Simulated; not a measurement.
Crystal: TaTiCN.

```
CELL_PARAMETERS angstrom
1.54659 0.89292 5.08477
-1.54659 0.89292 5.08477
0.00000 -1.78584 5.08477
ATOMIC_POSITIONS crystal
Ta 0.74694 0.74694 0.74694
Ti 0.25439 0.25439 0.25439
N 0.50071 0.50071 0.50071
C 0.99796 0.99796 0.99796
```

The cell comes from a database or a generator and needn't be the stable form of this composition.

```yaml
Program: an electronic-structure code
Task: single point
Functional: PBEsol
Potentials_or_basis: built-in PAW
Cutoff: "420 eV (not typed: the program's choice for these potentials)"
k_mesh: 10 × 10 × 10
Occupations: fermi-dirac, width 0.05 eV
Spin: no spin polarisation
```

On this cell: pressure -8.9 GPa; largest force 0.114 eV/Å; band gap on the k mesh none (metal or under the smearing width).

The same run follows on a disturbed copy (atoms moved at random, drawn with an rms of 0.05 Å):

```
CELL_PARAMETERS angstrom
1.54659 0.89292 5.08477
-1.54659 0.89292 5.08477
0.00000 -1.78584 5.08477
ATOMIC_POSITIONS crystal
Ta 0.75435 0.75803 0.73601
Ti 0.25064 0.27332 0.24093
N 0.50392 0.50653 0.48898
C 0.00794 0.99289 0.98998
```

**Question.** What changes?

**Answer.** The energy (extrapolated to zero smearing) moves by +10.5 meV/atom; pressure -8.8 GPa; largest force 0.940 eV/Å; band gap on the k mesh none (metal or under the smearing width).

Forces in eV/Å, atoms in the order of the input:
```
Ta   0.244 -0.149 -0.854
Ti   0.462 -0.168 -0.097
N   -0.025  0.028  0.371
C   -0.681  0.288  0.580
```

Stress tensor (GPa, compression positive):
```
-8.58 -0.17 -0.68
-0.17 -8.70  0.17
-0.68  0.17 -9.06
```

Caveats: the PAW data sets come from PBE, with cores solved anew for the run's functional, which leaves a small shift of forces and pressure.

Time and hardware: of two timed runs behind this (PBEsol single point; inputs of 4 atoms), the shorter took 9.8 s of wall time and the longer 39 s, on one thread of Intel Xeon at 2.3 GHz. Launch command: `dft run input.yaml --threads 1 --pin off --max-ram 3584MiB --backend cpu --events-out ev --progress --plain --runs-dir out`. The hosts were shared with other jobs. The program was a development build.
